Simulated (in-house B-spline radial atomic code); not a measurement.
# U⁶⁺: density, ELF and screening along the radius

An exercise on one series of results from a longer session: the logs are not shown, and one member is left open.

The numbers are computed with in-house B-spline radial atomic code version 1 (several methods, spin-polarised, as named in each step; spherical all-electron atom at the radial basis limit), except any that are marked as measured or tabulated.

### The atom as given

```
element       : uranium (Z = 92)
charge        : +6
electrons     : 86
configuration : [Xe] 4f14 5d10 6s2 6p6
nucleus       : point (non-relativistic runs) or finite (X2C runs)
```

The outer shells:

[Xe] 4f14 5d10 6s2 6p6
```
[Xe] core
4f [↑↓][↑↓][↑↓][↑↓][↑↓][↑↓][↑↓]
5d [↑↓][↑↓][↑↓][↑↓][↑↓]
6s [↑↓]
6p [↑↓][↑↓][↑↓]
```

Where spins are not typed, each open shell is filled with up spins first.

The first run:

Input settings:

```ini
Z = 92
electrons = 86.0
configuration = [Xe] 4f14 5d10 6s2 6p6
hamiltonian = x2c
method = lda,vwn
spin_polarised = True
nucleus = fermi
rms_radius = 5.8571
mass_number = 238
atomic_mass = 238.050786936
speed_of_light = 137.035999084
```

Command:

```sh
$ python run_scf.py task.json out
```

The settings of every run stand in task.json; they run in order.

Among the steps run: LDA (VWN5), X2C; PBE, X2C; Hartree-Fock, X2C; PW91, X2C; CAM-B3LYP, X2C.

One table of the session follows, with a row left open; its other results are not shown here.

The record's radial tables, every 4th point:

| r (bohr) | 4πr²n (1/bohr) | screened charge r·V (e) |
| --- | --- | --- |
| 0.00292 | 99.45 | 89.74 |
| 0.00694 | 142.2 | 87.07 |
| 0.0165 | 116.1 | 81.84 |
| 0.0392 | 180.2 | 71.96 |
| 0.0932 | ? | ? |
| 0.222 | 106.8 | 35.23 |
| 0.527 | 46.03 | 17.00 |
| 1.25 | 12.27 | 7.783 |
| 2.98 | 0.2572 | 6.006 |

Estimate the missing values for r (bohr) = 0.0932.

Worked estimate for «4πr²n (1/bohr)». A straight line through the neighbours (0.0392, 180.2) and (0.222, 106.8) gives 180.2 + (106.8 − 180.2) × (0.0932 − 0.0392) / (0.222 − 0.0392) = 158.5; a parabola fitted to 4 rows on both sides gives 135.6.

**Answer.** 4πr²n (1/bohr): 156.2; screened charge r·V (e): 56.02. In «4πr²n (1/bohr)» the line misses by +2.3 and the parabola by -20.6.

Run times: 5 timed runs behind this took 0.35 to 3.1 s of wall time each (median 0.37 s), on one thread (processor not recorded).
